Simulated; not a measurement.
**Sn: a strain scan**

Aim: for Sn, strain the cell along the Voigt pattern (0, 0, 0, 0, 0, 1).

Program: an electronic-structure code. Level of theory: DFT PBEsol, scalar-relativistic, plane waves, PAW. These are calculated values, not measurements.

1 further run of the same task is left out (it didn't finish).

### 1 Starting point

The structure is tetragonal, space group I4/mmm (No. 139). Conventional cell: a = 3.182 Å, b = 3.182 Å, c = 5.831 Å, α = 90.00°, β = 90.00°, γ = 90.00°. Sn (site symmetry 4/mmm) has 4 Sn at 3.18 Å as nearest neighbours.

As a file:

```xyz
1
Lattice="-1.5908 1.5908 2.9156 1.5908 -1.5908 2.9156 1.5908 1.5908 -2.9156" Properties=species:S:1:pos:R:3 pbc="T T T"
Sn    0.0000    0.0000    0.0000
```

No relaxation comes first: the listed cell is the starting point.

### 2 Zero of energy

The reference gives a free energy of -5949.6842 eV, pressure -4.11 GPa, largest force 0.000 eV/Å and gap on the mesh none (metal). It was computed beforehand with the settings of the runs below.

### 3 The scan: a strain scan

The cell is strained by ε times the Voigt pattern (0, 0, 0, 0, 0, 1) (xx, yy, zz, yz, xz, xy; engineering shear), with fractional coordinates fixed (clamped ions). The stress on the pattern is the sum of the stress components weighted by it, tension positive.

### 4 At ε = -0.1500

Contents of input.yaml:

```yaml
crystal:
  lattice:
    - [-1.71005625, 1.71005625, 2.91565]
    - [1.71005625, -1.71005625, 2.91565]
    - [1.47144375, 1.47144375, -2.91565]
  atoms:
    - { symbol: Sn, position: [0.0, 0.0, 0.0] }
basis:
  ecutwfc: 420
kpoints:
  mp_grid: { grid: [20, 20, 20] }
hamiltonian:
  xc: pbesol
scf:
  occupations: { method: gaussian, width: 0.15 }
output:
  forces: true
  stress: true
  eigenvalues: true
```

Output, cut to the lines that bear on the results:

```text
Warning: RAYON_NUM_THREADS=1 ignored (pool sized by the plan → 1); use --threads N
[...]
Pseudopotentials: kind: paw
Pseudopotential: Sn, paw, valence charge 14, recommended cutoff 420 eV (normal), Sn.paw
Functional definition: PBEsol
[...]
Crystal: 1 atoms, lattice volume = 29.346 Å³
Basis set: ecut = 420 eV, 559 PW (Γ), exchange–correlation on 54×54×48 points (8 copies of the dense FFT grid, shifted against one another)
Bands: 11, of which v1, the nominal top of the filled ones, is band 7 counted from 1 (6 counted from 0)
Symmetry: 8 space group operations
Space group: Fmmm (ITA 69), of the structure as read, at distance tolerance 3.1e-5 Å
k-points: 1166 of 8000
[...]
SCF iter   1: F=—  HF=-5949.688449 eV  |F-HF|=—  |Δ(HF+E_count)|=         —  Δρ=2.55e-3  dr2=1.12e-3  ethr=1.77e-3  ⟨swp⟩=5.0  Hψ=74435  notcnv=0
[...]
SCF iter   6: F=-5949.687174 eV  HF=-5949.687174 eV  |F-HF|=1.57e-8  |Δ(HF+E_count)|=   5.64e-7  Δρ=6.75e-6  dr2=1.67e-8  ethr=7.14e-10  ⟨swp⟩=3.9  Hψ=55878  notcnv=0
[...]
SCF converged after 6 iterations
Free energy (F): -5949.687174 eV
[...]
E sigma→0 (E₀):  -5949.683826 eV
Entropy (-TS):   -0.006695 eV (-6.695 meV/atom)
Fermi energy:    9.614173 eV
[...]
--- Forces (eV/Å), atoms counted from 1 ---
  atom   1  Sn     0.00000000     0.00000000     0.00000000
[...]
--- Stress (GPa, compression-positive) ---
       -3.328777       0.088340       0.000000
        0.088340      -3.328777       0.000000
        0.000000       0.000000      -5.726595
  P = ⅓ Tr σ = -4.1280 GPa (-41.280 kbar)
--- Band table (eV; the first three rows and the last of 1166) ---
  k-point 0: bands = ["-11.9273", "-11.8561", "-11.7869", "-11.7455", "-11.6893", "-1.0012", "15.4429", "16.7910", "17.2765", "20.1464", "20.9155"]
[...]
```

Run time: 14 s. Hardware: 1 thread of an x86-64 CPU, shared host; peak memory 0.69 GiB.

### 5 At ε = 0.1125

Changes to input.yaml since step 4:

```diff
@@ -2,5 +2,5 @@
   lattice:
-    - [-1.71005625, 1.71005625, 2.91565]
-    - [1.71005625, -1.71005625, 2.91565]
-    - [1.47144375, 1.47144375, -2.91565]
+    - [-1.5012703125, 1.5012703125, 2.91565]
+    - [1.5012703125, -1.5012703125, 2.91565]
+    - [1.6802296875, 1.6802296875, -2.91565]
   atoms:
```

Output, cut to the lines that bear on the results:

```text
Warning: RAYON_NUM_THREADS=1 ignored (pool sized by the plan → 1); use --threads N
[...]
[... 3 set-up lines as earlier in the session ...]
[...]
Crystal: 1 atoms, lattice volume = 29.419 Å³
Basis set: ecut = 420 eV, 569 PW (Γ), exchange–correlation on 50×50×54 points (8 copies of the dense FFT grid, shifted against one another)
Bands: 11, of which v1, the nominal top of the filled ones, is band 7 counted from 1 (6 counted from 0)
[... 2 set-up lines as earlier in the session ...]
k-points: 1166 of 8000
[...]
SCF iter   1: F=—  HF=-5949.687329 eV  |F-HF|=—  |Δ(HF+E_count)|=         —  Δρ=2.58e-3  dr2=1.17e-3  ethr=1.77e-3  ⟨swp⟩=5.0  Hψ=74518  notcnv=0
[...]
SCF iter   6: F=-5949.686048 eV  HF=-5949.686048 eV  |F-HF|=2.23e-8  |Δ(HF+E_count)|=   5.76e-7  Δρ=7.92e-6  dr2=2.25e-8  ethr=7.14e-10  ⟨swp⟩=4.0  Hψ=57505  notcnv=0
[...]
SCF converged after 6 iterations
Free energy (F): -5949.686048 eV
[...]
E sigma→0 (E₀):  -5949.682814 eV
Entropy (-TS):   -0.006469 eV (-6.469 meV/atom)
Fermi energy:    9.581206 eV
[...]
--- Forces (eV/Å), atoms counted from 1 ---
  atom   1  Sn     0.00000000     0.00000000     0.00000000
[...]
--- Stress (GPa, compression-positive) ---
       -3.380198      -0.006299      -0.000000
       -0.006299      -3.380198       0.000000
       -0.000000       0.000000      -5.641648
  P = ⅓ Tr σ = -4.1340 GPa (-41.340 kbar)
--- Band table (eV; the first three rows and the last of 1166) ---
  k-point 0: bands = ["-11.9649", "-11.8882", "-11.8155", "-11.7838", "-11.7187", "-1.0220", "15.3789", "16.7422", "17.1207", "20.1251", "20.7717"]
[...]
```

Wall time 14 s (1 thread of an x86-64 CPU, shared host); peak memory 0.69 GiB.

### 6 ε = -0.0750

Changes to input.yaml since step 5:

```diff
@@ -2,5 +2,5 @@
   lattice:
-    - [-1.5012703125, 1.5012703125, 2.91565]
-    - [1.5012703125, -1.5012703125, 2.91565]
-    - [1.6802296875, 1.6802296875, -2.91565]
+    - [-1.650403125, 1.650403125, 2.91565]
+    - [1.650403125, -1.650403125, 2.91565]
+    - [1.531096875, 1.531096875, -2.91565]
   atoms:
```

Output, cut to the lines that bear on the results:

```text
Warning: RAYON_NUM_THREADS=1 ignored (pool sized by the plan → 1); use --threads N
[...]
[... 3 set-up lines as earlier in the session ...]
[...]
Crystal: 1 atoms, lattice volume = 29.471 Å³
Basis set: ecut = 420 eV, 577 PW (Γ), exchange–correlation on 50×50×50 points (8 copies of the dense FFT grid, shifted against one another)
Bands: 11, of which v1, the nominal top of the filled ones, is band 7 counted from 1 (6 counted from 0)
[... 2 set-up lines as earlier in the session ...]
k-points: 1166 of 8000
[...]
SCF iter   1: F=—  HF=-5949.686172 eV  |F-HF|=—  |Δ(HF+E_count)|=         —  Δρ=2.61e-3  dr2=1.21e-3  ethr=1.77e-3  ⟨swp⟩=5.0  Hψ=74552  notcnv=0
[...]
SCF iter   6: F=-5949.684891 eV  HF=-5949.684891 eV  |F-HF|=2.73e-8  |Δ(HF+E_count)|=   6.07e-7  Δρ=8.64e-6  dr2=2.71e-8  ethr=7.14e-10  ⟨swp⟩=4.1  Hψ=59092  notcnv=0
[...]
SCF converged after 6 iterations
Free energy (F): -5949.684891 eV
[...]
E sigma→0 (E₀):  -5949.681524 eV
Entropy (-TS):   -0.006733 eV (-6.733 meV/atom)
Fermi energy:    9.555383 eV
[...]
--- Forces (eV/Å), atoms counted from 1 ---
  atom   1  Sn     0.00000000     0.00000000     0.00000000
[...]
--- Stress (GPa, compression-positive) ---
       -3.355672       0.006161       0.000000
        0.006161      -3.355672       0.000000
        0.000000       0.000000      -5.644106
  P = ⅓ Tr σ = -4.1185 GPa (-41.185 kbar)
--- Band table (eV; the first three rows and the last of 1166) ---
  k-point 0: bands = ["-11.9914", "-11.9106", "-11.8336", "-11.8124", "-11.7393", "-1.0368", "15.3329", "16.7287", "16.9870", "20.1095", "20.6696"]
[...]
```

It took 12 s on 1 thread of an x86-64 CPU, shared host; peak memory 0.69 GiB.

### 7 The scan collected

The scan, with free energies counted from the undisturbed cell:

```tsv
ε	ΔE (meV/atom)	stress on the pattern (GPa)	pressure (GPa)
-0.1500	-3.0	-0.09	-4.1
-0.0750	-0.7	-0.01	-4.1
0.0000	0.0	0.00	-4.1
0.1125	-1.9	0.01	-4.1
```

### 8 Results

```
                                                              quantity  value
slope of the stress at ε = 0, from the points at -0.0750, 0 and 0.1125  0 GPa
```

In words: From the stress slope, C66 is about 0 GPa with the ions clamped. The step is wide, so higher orders mix in. The reference stands under -4.1 GPa, so this is no zero-stress constant. The undisturbed cell is not the lowest point: the energy is 3.0 meV/atom lower at ε = -0.1500; the cell was taken as given and not relaxed at this level.
